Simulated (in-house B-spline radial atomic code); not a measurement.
# Pb³⁶⁺: binding energies from hole states

Wanted: ΔSCF binding energies of Pb³⁶⁺.

Method: Dirac-Hartree-Fock, average of configuration, Fermi nucleus, basis-set limit. Code: in-house B-spline radial atomic code version 1.

**1. Starting point**

```
element       : lead (Z = 82)
charge        : +36
electrons     : 46
configuration : [Kr] 4d10
Hamiltonian   : Dirac-Coulomb
nucleus       : Fermi, rms radius 5.501 fm
```

Outer shells as boxes (Hund's rule):

[Kr] 4d10
```
[Kr] core
4d [↑↓][↑↓][↑↓][↑↓][↑↓]
```

The run's settings:

```ini
Z = 82
electrons = 46.0
configuration = [Kr] 4d10
hamiltonian = dirac
method = hf
spin_polarised = False
nucleus = fermi
rms_radius = 5.5012
mass_number = 208
atomic_mass = 207.976652005
speed_of_light = 137.035999084
```

From the earlier run of the reference: total energy -20195.315566 hartree. Levels, eight at most:

```csv
orbital,occupation,energy (eV),<r> (bohr)
3p3/2,4,-4562.48,0.1790
3d3/2,4,-4083.38,0.1556
3d5/2,6,-3977.94,0.1603
4s1/2,2,-2231.39,0.3613
4p1/2,2,-2099.13,0.3591
4p3/2,4,-1951.83,0.3839
4d3/2,4,-1735.94,0.3761
4d5/2,6,-1706.02,0.3836
```

**2. The 3d3/2 hole**

In configurations, a minus sign after the shell means j = l − 1/2 and a plus sign j = l + 1/2; the count of electrons follows.

The settings differ from step 1 so:

```diff
@@ -1,4 +1,4 @@
 Z = 82
-electrons = 46.0
-configuration = [Kr] 4d10
+electrons = 45.0
+configuration = 1s2 2s2 2p6 3s2 3p6 3d-3 3d+6 4s2 4p6 4d10
 hamiltonian = dirac
```

From the run's result record (rounded, not every field):

```text
{
  "status": "converged",
  "iterations": 8,
  "energy [hartree]": {"total": -20045.6945972, "kinetic": 23439.1568384, "nuclear": -48062.7677394, "coulomb": 4892.55115214, "exact_exchange": -314.63484838},
  "breit [hartree]": {"gaunt": 27.24381, "retardation": -2.8754, "frequency_dependence": -0.56845},
  "qed [hartree]": {"self_energy": 20.99546, "uehling": -4.45393, "wichmann_kroll": 0.2050091},
  "recoil [hartree]": 0.0326346,
  "total_with_corrections [hartree]": -20005.1154625,
  "orbitals [hartree, bohr; first row names the columns]": [
    ["name", "occ", "eps", "<r>"],
    ["1s1/2", 2.0, -3315.1702, 0.016054],
    ["2s1/2", 2.0, -647.32995, 0.066867],
    ["2p1/2", 2.0, -622.78663, 0.054924],
    ["2p3/2", 4.0, -542.4158, 0.063811],
    ["3s1/2", 2.0, -201.42163, 0.17209],
    ["3p1/2", 2.0, -190.35518, 0.16275],
    ["3p3/2", 4.0, -172.05703, 0.17808],
    ["3d3/2", 3.0, -154.81021, 0.15545],
    ["3d5/2", 6.0, -150.94715, 0.15912],
    ["4s1/2", 2.0, -84.798954, 0.35794],
    ["4p1/2", 2.0, -79.943367, 0.35532],
    ["4p3/2", 4.0, -74.414251, 0.37964],
    ["4d3/2", 4.0, -66.492557, 0.37009],
    ["4d5/2", 6.0, -65.422392, 0.37788]
  ],
  "sum_r [bohr^k]": {"-1": 586.1905, "1": 10.02676, "2": 3.411623},
  "energy_minus_base [hartree]": 149.620968,
  "energy_minus_base_with_corrections [hartree]": 149.428986
}
```

Wall time 0.54 s (1 thread, shared host).

energy_minus_base is the energy less that of the reference run.

**3. The 3d5/2 hole**

The settings differ from step 2 so:

```diff
@@ -2,3 +2,3 @@
 electrons = 45.0
-configuration = 1s2 2s2 2p6 3s2 3p6 3d-3 3d+6 4s2 4p6 4d10
+configuration = 1s2 2s2 2p6 3s2 3p6 3d-4 3d+5 4s2 4p6 4d10
 hamiltonian = dirac
```

Main fields:

```text
{
  "status": "converged",
  "iterations": 8,
  "energy [hartree]": {"total": -20049.5479425, "kinetic": 23450.8531505, "nuclear": -48081.3202479, "coulomb": 4895.74881995, "exact_exchange": -314.829665072},
  "breit [hartree]": {"gaunt": 27.31108, "retardation": -2.875995, "frequency_dependence": -0.5659123},
  "qed [hartree]": {"self_energy": 20.98514, "uehling": -4.453773, "wichmann_kroll": 0.2050022},
  "recoil [hartree]": 0.03262301,
  "total_with_corrections [hartree]": -20008.9097797,
  "orbitals [hartree, bohr; first row names the columns]": [
    ["name", "occ", "eps", "<r>"],
    ["1s1/2", 2.0, -3314.94, 0.016055],
    ["2s1/2", 2.0, -647.15716, 0.066872],
    ["2p1/2", 2.0, -622.8105, 0.054952],
    ["2p3/2", 4.0, -542.10528, 0.063802],
    ["3s1/2", 2.0, -201.36899, 0.17212],
    ["3p1/2", 2.0, -190.66955, 0.1627],
    ["3p3/2", 4.0, -171.8455, 0.17817],
    ["3d3/2", 4.0, -154.8205, 0.15453],
    ["3d5/2", 5.0, -150.83576, 0.16016],
    ["4s1/2", 2.0, -84.788146, 0.35799],
    ["4p1/2", 2.0, -79.960662, 0.35528],
    ["4p3/2", 4.0, -74.390916, 0.37973],
    ["4d3/2", 4.0, -66.548701, 0.37067],
    ["4d5/2", 6.0, -65.369392, 0.37729]
  ],
  "sum_r [bohr^k]": {"-1": 586.4168, "1": 10.02407, "2": 3.411364},
  "energy_minus_base [hartree]": 145.767623,
  "energy_minus_base_with_corrections [hartree]": 145.634669
}
```

Wall time 0.61 s (1 thread, shared host).

**4. The 4s hole**

The settings differ from step 3 so:

```diff
@@ -2,3 +2,3 @@
 electrons = 45.0
-configuration = 1s2 2s2 2p6 3s2 3p6 3d-4 3d+5 4s2 4p6 4d10
+configuration = 1s2 2s2 2p6 3s2 3p6 3d10 4s1 4p6 4d10
 hamiltonian = dirac
```

Main fields:

```text
{
  "status": "converged",
  "iterations": 8,
  "energy [hartree]": {"total": -20113.3796933, "kinetic": 23492.0255114, "nuclear": -48252.7489339, "coulomb": 4965.6370948, "exact_exchange": -318.293365628},
  "breit [hartree]": {"gaunt": 27.38411, "retardation": -2.888003, "frequency_dependence": -0.5678011},
  "qed [hartree]": {"self_energy": 20.89133, "uehling": -4.43356, "wichmann_kroll": 0.2041053},
  "recoil [hartree]": 0.03249851,
  "total_with_corrections [hartree]": -20072.757019,
  "orbitals [hartree, bohr; first row names the columns]": [
    ["name", "occ", "eps", "<r>"],
    ["1s1/2", 2.0, -3312.3591, 0.016054],
    ["2s1/2", 2.0, -644.40114, 0.066902],
    ["2p1/2", 2.0, -620.01261, 0.054962],
    ["2p3/2", 4.0, -539.46511, 0.063842],
    ["3s1/2", 2.0, -199.66923, 0.17282],
    ["3p1/2", 2.0, -188.85005, 0.16331],
    ["3p3/2", 4.0, -170.38598, 0.17883],
    ["3d3/2", 4.0, -152.8454, 0.15537],
    ["3d5/2", 6.0, -148.96023, 0.16006],
    ["4s1/2", 1.0, -84.358455, 0.35953],
    ["4p1/2", 2.0, -79.224012, 0.35741],
    ["4p3/2", 4.0, -73.746681, 0.38209],
    ["4d3/2", 4.0, -65.982315, 0.3735],
    ["4d5/2", 6.0, -64.863644, 0.38082]
  ],
  "sum_r [bohr^k]": {"-1": 588.5071, "1": 9.882298, "2": 3.338122},
  "energy_minus_base [hartree]": 81.9358723,
  "energy_minus_base_with_corrections [hartree]": 81.7874293
}
```

It took 0.67 s on 1 thread, shared host.

**5. The 4p1/2 hole**

The settings differ from step 4 so:

```diff
@@ -2,3 +2,3 @@
 electrons = 45.0
-configuration = 1s2 2s2 2p6 3s2 3p6 3d10 4s1 4p6 4d10
+configuration = 1s2 2s2 2p6 3s2 3p6 3d10 4s2 4p-1 4p+4 4d10
 hamiltonian = dirac
```

Main fields:

```text
{
  "status": "converged",
  "iterations": 8,
  "energy [hartree]": {"total": -20118.2436385, "kinetic": 23498.5982614, "nuclear": -48262.4775573, "coulomb": 4964.34668127, "exact_exchange": -318.711023824},
  "breit [hartree]": {"gaunt": 27.32742, "retardation": -2.880895, "frequency_dependence": -0.5685501},
  "qed [hartree]": {"self_energy": 20.9708, "uehling": -4.449703, "wichmann_kroll": 0.2047947},
  "recoil [hartree]": 0.03267338,
  "total_with_corrections [hartree]": -20077.6070993,
  "orbitals [hartree, bohr; first row names the columns]": [
    ["name", "occ", "eps", "<r>"],
    ["1s1/2", 2.0, -3312.5204, 0.016054],
    ["2s1/2", 2.0, -644.51101, 0.06689],
    ["2p1/2", 2.0, -620.02169, 0.054968],
    ["2p3/2", 4.0, -539.544, 0.063837],
    ["3s1/2", 2.0, -199.76835, 0.17262],
    ["3p1/2", 2.0, -188.78903, 0.1635],
    ["3p3/2", 4.0, -170.42795, 0.17881],
    ["3d3/2", 4.0, -152.84867, 0.15535],
    ["3d5/2", 6.0, -148.99116, 0.16005],
    ["4s1/2", 2.0, -84.083731, 0.35986],
    ["4p1/2", 1.0, -79.509659, 0.35704],
    ["4p3/2", 4.0, -73.898355, 0.38183],
    ["4d3/2", 4.0, -65.844188, 0.37368],
    ["4d5/2", 6.0, -64.918367, 0.38071]
  ],
  "sum_r [bohr^k]": {"-1": 588.626, "1": 9.883451, "2": 3.338043},
  "energy_minus_base [hartree]": 77.0719272,
  "energy_minus_base_with_corrections [hartree]": 76.937349
}
```

Run time: 0.55 s. Hardware: 1 thread, shared host.

**6. The 4p3/2 hole**

The settings differ from step 5 so:

```diff
@@ -2,3 +2,3 @@
 electrons = 45.0
-configuration = 1s2 2s2 2p6 3s2 3p6 3d10 4s2 4p-1 4p+4 4d10
+configuration = 1s2 2s2 2p6 3s2 3p6 3d10 4s2 4p-2 4p+3 4d10
 hamiltonian = dirac
```

Main fields:

```text
{
  "status": "converged",
  "iterations": 8,
  "energy [hartree]": {"total": -20123.64574, "kinetic": 23517.8901004, "nuclear": -48292.6755, "coulomb": 4970.15995969, "exact_exchange": -319.020300119},
  "breit [hartree]": {"gaunt": 27.37871, "retardation": -2.880888, "frequency_dependence": -0.5591609},
  "qed [hartree]": {"self_energy": 20.968, "uehling": -4.451884, "wichmann_kroll": 0.2049094},
  "recoil [hartree]": 0.03259234,
  "total_with_corrections [hartree]": -20082.9534586,
  "orbitals [hartree, bohr; first row names the columns]": [
    ["name", "occ", "eps", "<r>"],
    ["1s1/2", 2.0, -3312.2309, 0.016054],
    ["2s1/2", 2.0, -644.3333, 0.066893],
    ["2p1/2", 2.0, -619.91638, 0.05496],
    ["2p3/2", 4.0, -539.33238, 0.063846],
    ["3s1/2", 2.0, -199.62394, 0.17267],
    ["3p1/2", 2.0, -188.75247, 0.16332],
    ["3p3/2", 4.0, -170.24206, 0.17907],
    ["3d3/2", 4.0, -152.73212, 0.15539],
    ["3d5/2", 6.0, -148.83456, 0.16008],
    ["4s1/2", 2.0, -84.019618, 0.35987],
    ["4p1/2", 2.0, -79.310685, 0.35744],
    ["4p3/2", 3.0, -73.873565, 0.38177],
    ["4d3/2", 4.0, -65.952149, 0.37366],
    ["4d5/2", 6.0, -64.744781, 0.38104]
  ],
  "sum_r [bohr^k]": {"-1": 588.9943, "1": 9.862305, "2": 3.320505},
  "energy_minus_base [hartree]": 71.6698256,
  "energy_minus_base_with_corrections [hartree]": 71.5909897
}
```

Run time: 0.53 s. Hardware: 1 thread, shared host.

**7. The 4d3/2 hole**

The settings differ from step 6 so:

```diff
@@ -2,3 +2,3 @@
 electrons = 45.0
-configuration = 1s2 2s2 2p6 3s2 3p6 3d10 4s2 4p-2 4p+3 4d10
+configuration = 1s2 2s2 2p6 3s2 3p6 3d10 4s2 4p6 4d-3 4d+6
 hamiltonian = dirac
```

Main fields:

```text
{
  "status": "converged",
  "iterations": 8,
  "energy [hartree]": {"total": -20131.5859326, "kinetic": 23526.5730923, "nuclear": -48306.719249, "coulomb": 4968.40360084, "exact_exchange": -319.843376787},
  "breit [hartree]": {"gaunt": 27.41348, "retardation": -2.889995, "frequency_dependence": -0.5669016},
  "qed [hartree]": {"self_energy": 20.98108, "uehling": -4.451931, "wichmann_kroll": 0.2049172},
  "recoil [hartree]": 0.03263073,
  "total_with_corrections [hartree]": -20090.8626532,
  "orbitals [hartree, bohr; first row names the columns]": [
    ["name", "occ", "eps", "<r>"],
    ["1s1/2", 2.0, -3312.1266, 0.016054],
    ["2s1/2", 2.0, -644.40047, 0.066895],
    ["2p1/2", 2.0, -619.90864, 0.054961],
    ["2p3/2", 4.0, -539.43114, 0.063843],
    ["3s1/2", 2.0, -199.69931, 0.17263],
    ["3p1/2", 2.0, -188.79716, 0.16328],
    ["3p3/2", 4.0, -170.34776, 0.17883],
    ["3d3/2", 4.0, -152.7353, 0.15561],
    ["3d5/2", 6.0, -148.92196, 0.16005],
    ["4s1/2", 2.0, -84.187679, 0.35981],
    ["4p1/2", 2.0, -79.190044, 0.35746],
    ["4p3/2", 4.0, -73.885546, 0.38189],
    ["4d3/2", 3.0, -65.981533, 0.37335],
    ["4d5/2", 6.0, -64.888431, 0.38084]
  ],
  "sum_r [bohr^k]": {"-1": 589.1655, "1": 9.868253, "2": 3.323852},
  "energy_minus_base [hartree]": 63.7296331,
  "energy_minus_base_with_corrections [hartree]": 63.6817951
}
```

Run time: 0.53 s. Hardware: 1 thread, shared host.

**8. The 4d5/2 hole**

The settings differ from step 7 so:

```diff
@@ -2,3 +2,3 @@
 electrons = 45.0
-configuration = 1s2 2s2 2p6 3s2 3p6 3d10 4s2 4p6 4d-3 4d+6
+configuration = 1s2 2s2 2p6 3s2 3p6 3d10 4s2 4p6 4d-4 4d+5
 hamiltonian = dirac
```

Main fields:

```text
{
  "status": "converged",
  "iterations": 8,
  "energy [hartree]": {"total": -20132.6805213, "kinetic": 23529.9047521, "nuclear": -48312.7526928, "coulomb": 4970.07729052, "exact_exchange": -319.909871029},
  "breit [hartree]": {"gaunt": 27.43246, "retardation": -2.890042, "frequency_dependence": -0.566099},
  "qed [hartree]": {"self_energy": 20.97819, "uehling": -4.451887, "wichmann_kroll": 0.2049153},
  "recoil [hartree]": 0.03263219,
  "total_with_corrections [hartree]": -20091.9403496,
  "orbitals [hartree, bohr; first row names the columns]": [
    ["name", "occ", "eps", "<r>"],
    ["1s1/2", 2.0, -3312.0519, 0.016054],
    ["2s1/2", 2.0, -644.3419, 0.066896],
    ["2p1/2", 2.0, -619.90129, 0.054966],
    ["2p3/2", 4.0, -539.33834, 0.063843],
    ["3s1/2", 2.0, -199.66156, 0.17264],
    ["3p1/2", 2.0, -188.77632, 0.16331],
    ["3p3/2", 4.0, -170.30067, 0.17882],
    ["3d3/2", 4.0, -152.76926, 0.15537],
    ["3d5/2", 6.0, -148.83627, 0.1603],
    ["4s1/2", 2.0, -84.168053, 0.35985],
    ["4p1/2", 2.0, -79.362582, 0.35743],
    ["4p3/2", 4.0, -73.776988, 0.38204],
    ["4d3/2", 4.0, -65.987286, 0.37361],
    ["4d5/2", 5.0, -64.855596, 0.38072]
  ],
  "sum_r [bohr^k]": {"-1": 589.2391, "1": 9.862391, "2": 3.318922},
  "energy_minus_base [hartree]": 62.6350444,
  "energy_minus_base_with_corrections [hartree]": 62.6040987
}
```

It took 0.53 s on 1 thread, shared host.

**9. Results**

| hole | ΔSCF (eV) | with Breit, QED, recoil (eV) | −ε of the parent (eV) | −ε less ΔSCF (eV) |
| --- | --- | --- | --- | --- |
| 3d3/2 | 4071.39 | 4066.17 | 4083.38 | 11.98 |
| 3d5/2 | 3966.54 | 3962.92 | 3977.94 | 11.40 |
| 4s | 2229.59 | 2225.55 | 2231.39 | 1.80 |
| 4p1/2 | 2097.23 | 2093.57 | 2099.13 | 1.90 |
| 4p3/2 | 1950.24 | 1948.09 | 1951.83 | 1.60 |
| 4d3/2 | 1734.17 | 1732.87 | 1735.94 | 1.77 |
| 4d5/2 | 1704.39 | 1703.54 | 1706.02 | 1.64 |

What this shows: Koopmans' values overshoot, as they freeze the orbitals; relaxation lowers the cost by 12.0 eV for 3d3/2 and 1.64 eV for 4d5/2. The spin-orbit splitting of the 3d hole is 103.25 eV with those corrections. Values are for the free ion, measured from the vacuum level.
